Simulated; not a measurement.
# KF: what changed settings do

The task: vary one input for KF at random, run each variation, and where one fails, undo its changes one group at a time.

Program: an electronic-structure code. Level of theory: DFT PBE, scalar-relativistic, plane waves, PAW for the reference; the trials change it, as their inputs show. These are calculated values, not measurements.

36 further runs of the same task are left out: 3 for a known fault of the program, 15 that didn't finish, 18 set aside as unsound or not needed.

## Step 1: The structure to begin with

The structure is cubic, space group Fm-3m (No. 225). Conventional cell: a = 5.309 Å, b = 5.309 Å, c = 5.309 Å, α = 90.00°, β = 90.00°, γ = 90.00°. Around K (site symmetry m-3m) lie 6 F at 2.65 Å. F (site symmetry m-3m) is surrounded by 6 K at 2.65 Å.

Structure file:

```cif
data_structure
_symmetry_space_group_name_H-M 'P 1'
_symmetry_Int_Tables_number 1
_cell_length_a 3.7539
_cell_length_b 3.7539
_cell_length_c 3.7539
_cell_angle_alpha 60.000
_cell_angle_beta 60.000
_cell_angle_gamma 60.000
_cell_volume 37.41
loop_
_atom_site_label
_atom_site_type_symbol
_atom_site_fract_x
_atom_site_fract_y
_atom_site_fract_z
_atom_site_occupancy
K1 K 0.00000 0.00000 0.00000 1
F1 F 0.50000 0.50000 0.50000 1
```

Source of the structure: the Materials Project (structure only). It is taken as it stands there.

## Step 2: The reference input

Input file input.yaml:

```yaml
crystal:
  lattice:
    - [0.0, 2.654413405, 2.654413405]
    - [2.654413405, 0.0, 2.654413405]
    - [2.654413405, 2.654413405, 0.0]
  atoms:
    - { symbol: K, position: [0.0, 0.0, 0.0] }
    - { symbol: F, position: [0.5, 0.5, 0.5] }
basis:
  ecutwfc: 420
kpoints:
  mp_grid: { grid: [8, 8, 8] }
hamiltonian:
  xc: pbe
scf:
  occupations: { method: gaussian, width: 0.1 }
output:
  forces: true
  stress: true
  eigenvalues: true
```

Its results, from an earlier run: -1174.3940 eV/atom at zero smearing, pressure 2.11 GPa, largest force 0.000 eV/Å, gap on the mesh 6.29 eV, in 7 SCF cycles and 1.8 s.

Settings here are deliberately varied, not converged. Energies are extrapolated to zero smearing. Many trials also carry a cap on SCF cycles, which stays when other changes are undone.

## Step 3: Trial 1

input.yaml: that of step 2 with these lines changed.

```diff
@@ -11,5 +11,5 @@
 kpoints:
-  mp_grid: { grid: [8, 8, 8] }
+  mp_grid: { grid: [4, 4, 4] }
 hamiltonian:
-  xc: pbe
+  xc: r2scanh
 scf:
```

The run is started by

```
$ dft run input.yaml --threads 1 --pin off --max-ram 2048MiB --backend cpu --events-out ev --progress --plain --runs-dir out
```

What it wrote:

```text
Warning: basis.ecutwfc = 420 eV is below the records' recommended 500 eV, and the density's cutoff is lower with it unless basis.ecutrho_ratio is high enough to keep the records' density cutoff: compare with a run at a higher cutoff
Warning: output.stress: scf.convergence.dr2_threshold = 1e-7 eV (the SCF's general default) is looser than the 2e-10 eV advised for a printed stress (1e-10 eV for each atom of the cell: 2). What an SCF threshold leaves in a stress goes as its square root, and in the free energy as the threshold itself, and one threshold admits the most on a small cell: of the crystals measured, under no hybrid functional and no lock of the moments, on runs that ended without the residual-converged pass, on stresses that held no estimate of that error, the worst erred by over 100 MPa in a component at 1e-7 eV an atom and by under 5 at 1e-10. Set scf.convergence.dr2_threshold to 2e-10 eV or tighter. The threshold is an SCF's pass mark: one that does not reach it within its budget of iterations ends unconverged, or closes short of it on a stop that the run arms, and scf.convergence.dr2_threshold's page says what that costs each kind of run
Warning: output.stress: scf.exx.energy_threshold = 1e-6 eV is looser than the 2e-8 eV advised for a stress under a hybrid functional (1e-8 eV for each atom of the cell: 2). Every SCF of the exchange loop can meet its threshold on dr2 while the loop round them stops early: no threshold on dr2 bounds what that leaves in the stress. Set scf.exx.energy_threshold to 2e-8 eV or tighter. The threshold is the loop's pass mark: a loop that does not reach it within its budget of cycles ends unconverged, and scf.exx.energy_threshold's page has the law
Warning: RAYON_NUM_THREADS=1 ignored (pool sized by the plan → 1); use --threads N
Engine: dft, aarch64-unknown-linux-gnu
Pseudopotentials: kind: paw
Pseudopotential: K, paw, valence charge 9, recommended cutoff 500 eV (meta_gga), K.paw
Pseudopotential: F, paw, valence charge 7, recommended cutoff 500 eV (meta_gga), F.paw
Functional definition: r2SCANh
  parameter a = 0.1
  parameter k0 = 0.174
  parameter k1 = 0.065
  parameter a1 = 4.9479
  exchange = (1 - a)*r2scan_x(k0 = k0, k1 = k1, a1 = a1) + a*exact_x
  correlation = r2scan_c
Crystal: 2 atoms, lattice volume = 37.406 Å³
Basis set: ecut = 420 eV, 725 PW (Γ), exchange–correlation on 108×108×108 points (64 copies of the dense FFT grid, shifted against one another)
Bands: 12, of which v1, the nominal top of the filled ones, is band 8 counted from 1 (7 counted from 0)
Symmetry: 48 space group operations
Space group: Fm-3m (ITA 225), of the structure as read, at distance tolerance 3.3e-5 Å
k-points: 8 of 64
Non-local potential: K, projectors of the file, l = 0: 3, l = 1: 2, l = 2: 2
Non-local potential: F, projectors of the file, l = 0: 2, l = 1: 2, l = 2: 1
PAW form: soft (Blöchl's): semilocal exchange-correlation on the pseudo side does not see the compensation charge
PAW frozen core: K, regenerated for the run's functional, and the local potential with it (the file was generated under x = pbe(κ = 0.804, μ = 0.2195149727645171), c = pbe(β = 0.06672455060314922))
PAW frozen core: F, regenerated for the run's functional, and the local potential with it (the file was generated under x = pbe(κ = 0.804, μ = 0.2195149727645171), c = pbe(β = 0.06672455060314922))
PAW one-centre angular grid: K, 302 points (default); XC on 160 Gauss nodes
PAW one-centre angular grid: F, 302 points (default); XC on 160 Gauss nodes
Initial density: superposition of atomic densities (neutral atoms: chi_scale 0, normalization atom), corrected by the library's trained network
Initial wavefunctions: pseudopotential atomic-orbital guess
Functional: x = r2scan, c = r2scan; τ floored in thin density (d = 2e-4 eV/Å³), warm-up for x = 0.9 r2scan + 0.1 exact, c = r2scan; τ floored in thin density (d = 2e-4 eV/Å³)
SCF iter   1: F=—  HF=-2355.148084 eV  |F-HF|=—  |Δ(HF+E_count)|=         —  Δρ=6.64e-3  dr2=1.57e-2  dr2_τ=2.72e-2  ethr=1.77e-3  ⟨swp⟩=12.2  Hψ=528  notcnv=0
preconditioner: auto → none  [insulator: Δε(μ)=7.247 eV  Ē_g=18.856 eV  σ=0.100 eV  W_gap=1.00  n_scr=14 (ndim 8)  ℏωp=22.7 eV  f_vac=0.119  D(μ)=0.00/eV (n_scr^D=0)]
SCF iter   2: F=-2355.187352 eV  HF=-2355.188581 eV  |F-HF|=1.23e-3  |Δ(HF+E_count)|=   4.05e-2  Δρ=4.10e-3  dr2=1.87e-3  dr2_τ=5.72e-4  ethr=9.80e-5  ⟨swp⟩=3.6  Hψ=267  notcnv=0  defer=2
SCF 1 stopped early in 2 iterations: F = -2355.187352 eV  dr2 = 1.87e-3
Initial density: handed on by an earlier stage of this run
Initial wavefunctions: those handed on with the density
Functional: x = 0.9 r2scan + 0.1 exact, c = r2scan; τ floored in thin density (d = 2e-4 eV/Å³)
Frozen-core exchange: fock
SCF iter   1: F=—  HF=-2354.968832 eV  |F-HF|=—  |Δ(HF+E_count)|=         —  Δρ=4.17e-3  dr2=2.28e-3  dr2_τ=4.00e-4  ethr=1.17e-4  ⟨swp⟩=5.5  Hψ=294  notcnv=0
preconditioner: auto → none  [insulator: Δε(μ)=7.969 eV  Ē_g=19.872 eV  σ=0.100 eV  W_gap=1.00  n_scr=14 (ndim 8)  ℏωp=22.7 eV  f_vac=0.122  D(μ)=0.00/eV (n_scr^D=0)]
SCF iter   2: F=—  HF=-2354.968282 eV  |F-HF|=—  |Δ(HF+E_count)|=   5.50e-4  Δρ=1.83e-3  dr2=6.08e-4  dr2_τ=9.70e-5  ethr=1.30e-5  ⟨swp⟩=2.0  Hψ=160  notcnv=0
iter 3 solved again at ethr=2.82e-8 eV; its pass at ethr=2.51e-6 eV (dr2=4.51e-6 eV) is discarded
SCF iter   3: F=—  HF=-2354.968147 eV  |F-HF|=—  |Δ(HF+E_count)|=   1.35e-4  Δρ=2.18e-4  dr2=2.40e-5  dr2_τ=8.67e-7  ethr=2.82e-8  ⟨swp⟩=4.1  Hψ=427  notcnv=0  defer=1
eigensolver tolerance schedule calibrated: the retry pair's looser diagonalisation under-reported the residual by θ = 0.31 (0.16/decade); ethr = c·dr2/N_el runs at the constant in force after the calibration composes with the one it found (an armed cap, an earlier calibration), c = 4.0e-2
SCF iter   4: F=—  HF=-2354.968375 eV  |F-HF|=—  |Δ(HF+E_count)|=   2.28e-4  Δρ=3.79e-4  dr2=4.14e-5  dr2_τ=3.07e-6  ethr=1.64e-8  ⟨swp⟩=4.9  Hψ=290  notcnv=0
SCF iter   5: F=—  HF=-2354.968366 eV  |F-HF|=—  |Δ(HF+E_count)|=   8.71e-6  Δρ=2.27e-4  dr2=1.31e-5  dr2_τ=1.40e-6  ethr=1.64e-8  ⟨swp⟩=4.8  Hψ=235  notcnv=0
SCF iter   6: F=—  HF=-2354.968363 eV  |F-HF|=—  |Δ(HF+E_count)|=   3.51e-6  Δρ=7.14e-5  dr2=1.46e-6  dr2_τ=7.57e-8  ethr=1.64e-8  ⟨swp⟩=4.0  Hψ=210  notcnv=0
SCF iter   7: F=-2354.968362 eV  HF=-2354.968362 eV  |F-HF|=2.13e-8  |Δ(HF+E_count)|=   3.52e-7  Δρ=1.04e-5  dr2=1.04e-7  dr2_τ=1.71e-9  ethr=3.19e-9  ⟨swp⟩=3.8  Hψ=214  notcnv=0
SCF 2 stopped early in 7 iterations: F = -2354.968362 eV  dr2 = 1.04e-7
hybrid outer 1: dexx = +2.194e-4 eV, tail = 3.63e-7 eV
Frozen-core exchange: fock
SCF iter   1: F=—  HF=-2354.968369 eV  |F-HF|=—  |Δ(HF+E_count)|=         —  Δρ=2.65e-5  dr2=2.06e-7  dr2_τ=1.65e-8  ethr=1.13e-8  ⟨swp⟩=6.1  Hψ=297  notcnv=0
preconditioner: auto → none  [insulator: Δε(μ)=7.935 eV  Ē_g=19.853 eV  σ=0.100 eV  W_gap=1.00  n_scr=14 (ndim 8)  ℏωp=22.7 eV  f_vac=0.130  D(μ)=0.00/eV (n_scr^D=0)]
SCF iter   2: F=-2354.968369 eV  HF=-2354.968369 eV  |F-HF|=4.84e-10  |Δ(HF+E_count)|=   6.13e-8  Δρ=1.76e-6  dr2=7.09e-10  dr2_τ=2.07e-10  ethr=5.16e-10  ⟨swp⟩=3.5  Hψ=198  notcnv=0
SCF 3 converged in 2 iterations: F = -2354.968369 eV  dr2 = 7.09e-10
  Residual-converged pass: ⟨swp⟩=3.0  Hψ=195  notcnv=0  max |occ|·‖R‖ = 2.3e-6 eV (tolerance 2.4e-6 eV)  dr2=7.18e-10  dr2_τ=2.19e-10  dr2_onsite=1.83e-10  max |Δocc| = 0.0e0
hybrid outer 2: dexx = +6.965e-9 eV, tail = 2.26e-9 eV, Δε = 1.55e-4 eV (about 1.22e-5 eV left of the loop's levels)
hybrid SCF converged: 2 outer / 9 inner (+2 warm-up), last move |dexx| = 6.96e-9 eV, tail = 2.26e-9 eV
Stability not checked: this state was not tested for a lower state beside it, because the functional holds exact exchange (a hybrid, or Hartree-Fock), whose exchange loop this test does not read (fock_operator; see scf.lower_state_search)
Free energy (F): -2354.968369 eV
Frozen-core exchange: fock
Harris-Foulkes:  -2354.968369 eV  (|F-HF|=4.84e-10)
Internal energy: -2354.968369 eV  (E = F + TS)
E sigma→0 (E₀):  -2354.968369 eV
Fermi energy:    4.278599 eV
--- Per-component energies (eV) ---
  E_band       = -150.023082
  E_kinetic    = 464.465767
  E_local      = -1102.631899  (includes V_loc(G=0)·N_el)
  E_nonlocal   = 84.814934
  E_hartree    = 398.435855
  E_xc         = -194.914221
  E_vxc        = -275.114990  (∫ρ·V_xc dr)
  E_exx        = -23.010060  (= α·E_x^exact, valence–valence)
  E_paw        = -987.315368  (= ΣΔE_a)
  E_vpaw       = -89.620244  (= ΣTr[D̂ρ^β])
  E_aug_tail   = 0.002051  (compensation charges beyond the density's cutoff)
  E_vtau       = 17.209661  (kinetic-family band-sum trace: ∫τ·v_τ [+ j·A + Jᵃ·Aᵃ] dr)
  E_ewald      = -994.552426
  E_core_change = -0.263002  (= ΣΔE_core)
  E_smearing   = -0.000000  (= −TS)
  E_closure    = -0.000001  (closes the sum)
  Σ components = -2354.968369   (vs F -2354.968369, Δ=0.00e0)
--- Forces (eV/Å), atoms counted from 1 ---
  atom   1  K      0.00000000     0.00000000     0.00000000
  atom   2  F      0.00000000     0.00000000     0.00000000
  max |Σ_I F_I| component: 3.37e-29 eV/Å
--- Stress (GPa, compression-positive) ---
        0.026656      -0.000000      -0.000000
       -0.000000       0.026656      -0.000000
       -0.000000       0.000000       0.026656
  P = ⅓ Tr σ = 0.0267 GPa (0.267 kbar)
--- Band table (eV; the first three rows and the last of 8) ---
  k-point 0: bands = ["-27.1243", "-19.9521", "-9.1521", "-9.1521", "-9.1521", "0.3107", "0.3107", "0.3107", "8.2451", "12.9792", "12.9792", "12.9792"]
  k-point 1: bands = ["-27.0703", "-20.0014", "-9.2996", "-9.1697", "-9.1697", "-0.1211", "0.1268", "0.1268", "9.7940", "12.2314", "13.7647", "13.7647"]
  k-point 2: bands = ["-27.0150", "-20.0518", "-9.4451", "-9.1870", "-9.1870", "-0.4821", "-0.0499", "-0.0499", "11.1558", "12.7300", "14.5182", "14.5182"]
  k-point 7: bands = ["-26.9895", "-20.0077", "-9.5760", "-9.5760", "-9.2423", "-0.1041", "0.1675", "0.1675", "11.8030", "11.8030", "13.7211", "16.0255"]
```

It took 14 s on 1 thread of Arm Neoverse N1, shared host; peak memory 0.54 GiB.

The run converges in 11 SCF iterations on 8 irreducible k-points: pressure 0.03 GPa, gap between the k-points 7.93 eV. It warns that the cutoff lies under the recommended one.

## Step 4: Trial 2

input.yaml: that of step 2 with these lines changed.

```diff
@@ -9,3 +9,3 @@
 basis:
-  ecutwfc: 420
+  ecutwfc: 200
 kpoints:
```

The run is started by

```
$ dft run input.yaml --threads 1 --pin off --max-ram 2048MiB --backend cpu --events-out ev --progress --plain --runs-dir out
```

What it wrote, cut to the lines that bear on the results:

```text
Warning: basis.ecutwfc = 200 eV is below the records' recommended 420 eV, and the density's cutoff is lower with it unless basis.ecutrho_ratio is high enough to keep the records' density cutoff: compare with a run at a higher cutoff
Warning: RAYON_NUM_THREADS=1 ignored (pool sized by the plan → 1); use --threads N
[...]
Pseudopotentials: kind: paw
Pseudopotential: K, paw, valence charge 9, recommended cutoff 420 eV (normal), K.paw
Pseudopotential: F, paw, valence charge 7, recommended cutoff 420 eV (normal), F.paw
Functional definition: PBE
[...]
Crystal: 2 atoms, lattice volume = 37.406 Å³
Basis set: ecut = 200 eV, 259 PW (Γ), exchange–correlation on 36×36×36 points (8 copies of the dense FFT grid, shifted against one another)
Bands: 12, of which v1, the nominal top of the filled ones, is band 8 counted from 1 (7 counted from 0)
Symmetry: 48 space group operations
Space group: Fm-3m (ITA 225), of the structure as read, at distance tolerance 3.3e-5 Å
k-points: 29 of 512
[...]
SCF iter   1: F=—  HF=-2338.411314 eV  |F-HF|=—  |Δ(HF+E_count)|=         —  Δρ=1.64e-1  dr2=3.72e0  ethr=1.77e-3  ⟨swp⟩=5.3  Hψ=2116  notcnv=0
[...]
SCF iter   7: F=-2337.148533 eV  HF=-2337.148533 eV  |F-HF|=9.00e-11  |Δ(HF+E_count)|=   5.59e-7  Δρ=3.14e-6  dr2=2.70e-9  ethr=6.25e-10  ⟨swp⟩=2.6  Hψ=1235  notcnv=0
[...]
SCF converged after 7 iterations
Free energy (F): -2337.148533 eV
[...]
E sigma→0 (E₀):  -2337.148533 eV
Fermi energy:    4.665469 eV
[...]
--- Forces (eV/Å), atoms counted from 1 ---
  atom   1  K     -0.00000000     0.00000000     0.00000000
  atom   2  F      0.00000000     0.00000000     0.00000000
[...]
--- Stress (GPa, compression-positive) ---
        3.455439       0.000000      -0.000000
        0.000000       3.455439      -0.000000
       -0.000000       0.000000       3.455439
  P = ⅓ Tr σ = 3.4554 GPa (34.554 kbar)
--- Band table (eV; the first three rows and the last of 29) ---
  k-point 0: bands = ["-24.7095", "-18.9573", "-7.8229", "-7.8229", "-7.8229", "1.0077", "1.0077", "1.0077", "7.7064", "12.5480", "12.5480", "12.5480"]
[...]
```

Wall time 0.94 s (1 thread of Arm Neoverse N1, shared host); peak memory 0.29 GiB.

The run converges in 7 SCF iterations on 29 irreducible k-points: energy 5.82 eV per atom above the reference, pressure 3.46 GPa, gap between the k-points 6.08 eV. It warns that the cutoff lies under the recommended one.

## Step 5: Trial 3

input.yaml: that of step 2 with these lines changed.

```diff
@@ -13,5 +13,6 @@
 hamiltonian:
-  xc: pbe
+  xc: scan
 scf:
   occupations: { method: gaussian, width: 0.1 }
+  max_iter: 51
 output:
```

The run is started by

```
$ dft run input.yaml --threads 1 --pin off --max-ram 2048MiB --backend cpu --events-out ev --progress --plain --runs-dir out
```

What it wrote:

```text
Error: YAML parse error: error: line 14 column 7: hamiltonian.xc: unknown variant `scan`, expected one of `lda`, `lda-pw`, `pw92`, `pbe`, `pbesol`, `rpbe`, `revpbe`, `blyp`, `pbe0`, `revpbe0`, `b3lyp`, `b3lyp5`, `hse06`, `wpbeh`, `hiss`, `lc_wpbe`, `cam_b3lyp`, `hf`, `r2scan`, `r2scanh`, `r2scan0`, `r2scan50`
  --> <input>:14:7
   |
12 |   mp_grid: { grid: [8, 8, 8] }
13 | hamiltonian:
14 |   xc: scan
   |       ^ hamiltonian.xc: unknown variant `scan`, expected one of `lda`, `lda-pw`, `pw92`, `pbe`, `pbesol`, `rpbe`, `revpbe`, `blyp`, `pbe0`, `revpbe0`, `b3lyp`, `b3lyp5`, `hse06`, `wpbeh`, `hiss`, `lc_wpbe`, `cam_b3lyp`, `hf`, `r2scan`, `r2scanh`, `r2scan0`, `r2scan50`
15 | scf:
16 |   occupations: { method: gaussian, width: 0.1 }
   |
```

Run time: 0.03 s. Hardware: 1 thread of Arm Neoverse N1, shared host; peak memory 0.026 GiB.

The program refuses the input.

With the functional set back no drawn change is left, and the reference run shows that this converges.

## Step 6: Trial 4

input.yaml: that of step 2 with these lines changed.

```diff
@@ -8,4 +8,3 @@
     - { symbol: F, position: [0.5, 0.5, 0.5] }
-basis:
-  ecutwfc: 420
+basis: {}
 kpoints:
@@ -14,4 +13,8 @@
   xc: pbe
+  dispersion: d3bj
 scf:
-  occupations: { method: gaussian, width: 0.1 }
+  occupations: { method: fixed }
+  n_extra_bands: 0
+  algorithm: density_mixing
+  max_iter: 95
 output:
```

The run is started by

```
$ dft run input.yaml --threads 1 --pin off --max-ram 2048MiB --backend cpu --events-out ev --progress --plain --runs-dir out
```

What it wrote, cut to the lines that bear on the results:

```text
[...]
SCF converged after 6 iterations
Free energy (F): -2349.110803 eV
[...]
E sigma→0 (E₀):  -2349.110803 eV
Fermi energy:    1.599264 eV
[...]
--- Forces (eV/Å), atoms counted from 1 ---
  atom   1  K     -0.00000000     0.00000000    -0.00000000
  atom   2  F      0.00000000    -0.00000000    -0.00000000
[...]
--- Stress (GPa, compression-positive) ---
        0.723637       0.000000       0.000000
        0.000000       0.723637       0.000000
       -0.000000       0.000000       0.723637
  P = ⅓ Tr σ = 0.7236 GPa (7.236 kbar)
--- Band table (eV; the first three rows and the last of 29) ---
  k-point 0: bands = ["-24.4702", "-17.0642", "-7.7057", "-7.7057", "-7.7057", "1.5993", "1.5993", "1.5993", "7.8857"]
[...]
```

Wall time 1.6 s (1 thread of Arm Neoverse N1, shared host); peak memory 0.31 GiB.

The run converges in 6 SCF iterations on 29 irreducible k-points: pressure 0.72 GPa, gap between the k-points 6.29 eV.

## Step 7: Trial 5

input.yaml: that of step 2 with these lines changed.

```diff
@@ -13,5 +13,7 @@
 hamiltonian:
-  xc: pbe
+  xc: pw92
 scf:
   occupations: { method: gaussian, width: 0.1 }
+  max_iter: 80
+  convergence: { dr2_threshold: "1e-9 eV" }
 output:
@@ -20 +22,6 @@
   eigenvalues: true
+accuracy: high
+magnetization:
+  spin_polarized: true
+  initial_magnetization: 4.0
+  spin_locking: { lock_magnetization: hard }
```

The run is started by

```
$ dft run input.yaml --threads 1 --pin off --max-ram 2048MiB --backend cpu --events-out ev --progress --plain --runs-dir out
```

What it wrote, cut to the lines that bear on the results:

```text
Warning: output.stress: scf.convergence.dr2_threshold = 1e-9 eV is looser than the 2e-10 eV advised for a printed stress (1e-10 eV for each atom of the cell: 2). What an SCF threshold leaves in a stress goes as its square root, and in the free energy as the threshold itself, and one [...]
Warning: RAYON_NUM_THREADS=1 ignored (pool sized by the plan → 1); use --threads N
[...]
Pseudopotentials: kind: paw
Pseudopotential: K, paw, valence charge 9, recommended cutoff 420 eV (normal), K.paw
Pseudopotential: F, paw, valence charge 7, recommended cutoff 420 eV (normal), F.paw
Functional definition: SPW92
[...]
Crystal: 2 atoms, lattice volume = 37.406 Å³
Basis set: ecut = 420 eV, 725 PW (Γ)
Bands: 14, of which v1, the nominal top of the filled ones, is band 8 counted from 1 (7 counted from 0)
Symmetry: 48 space group operations
Space group: Fm-3m (ITA 225), of the structure as read, at distance tolerance 3.3e-5 Å
Magnetic group: BNS 225.116 (UNI 1618), of the structure as read, at distance tolerance 3.3e-5 Å
k-points: 29 of 512
[...]
Magnetization: 4.0000 μB (10.0000 up, 6.0000 down)
Absolute magnetization: 4.0000 μB (∫|ρ↑−ρ↓|, with the PAW one-centre terms)
Spin contamination: 0.0019 ħ² per cell (⟨S²⟩ above its minimum at these occupations)
Per-site moments (μB) at R_I (Å): [(0.7199699298875208, 1.0949455295625001), (1.8593887898253594, 1.0949455295625001)]
Free energy (F): -2269.667914 eV
[...]
E sigma→0 (E₀):  -2269.658438 eV
Entropy (-TS):   -0.018952 eV (-9.476 meV/atom)
Fermi energy:    2.647498 (↑ 10.601574, ↓ -5.306579) eV
[...]
--- Forces (eV/Å), atoms counted from 1 ---
  atom   1  K     -0.00000000     0.00000000    -0.00000000
  atom   2  F      0.00000000     0.00000000     0.00000000
[...]
--- Stress (GPa, compression-positive) ---
       18.702406       0.000000      -0.000000
       -0.000000      18.702406      -0.000000
       -0.000000      -0.000000      18.702406
  P = ⅓ Tr σ = 18.7024 GPa (187.024 kbar)
--- Band table (eV; the first three rows and the last of 58) ---
  k-point 0 ↑: bands = ["-27.3169", "-24.0739", "-8.9728", "-8.9728", "-8.9728", "-7.2871", "-7.2871", "-7.2871", "5.5000", "11.3197", "11.3197", "11.3197", "13.0628", "13.0628"]
[...]
```

Run time: 5.3 s. Hardware: 1 thread of Arm Neoverse N1, shared host; peak memory 0.31 GiB.

It warns that the typed SCF threshold is loose for the stress.

[end of part 1 of 2]
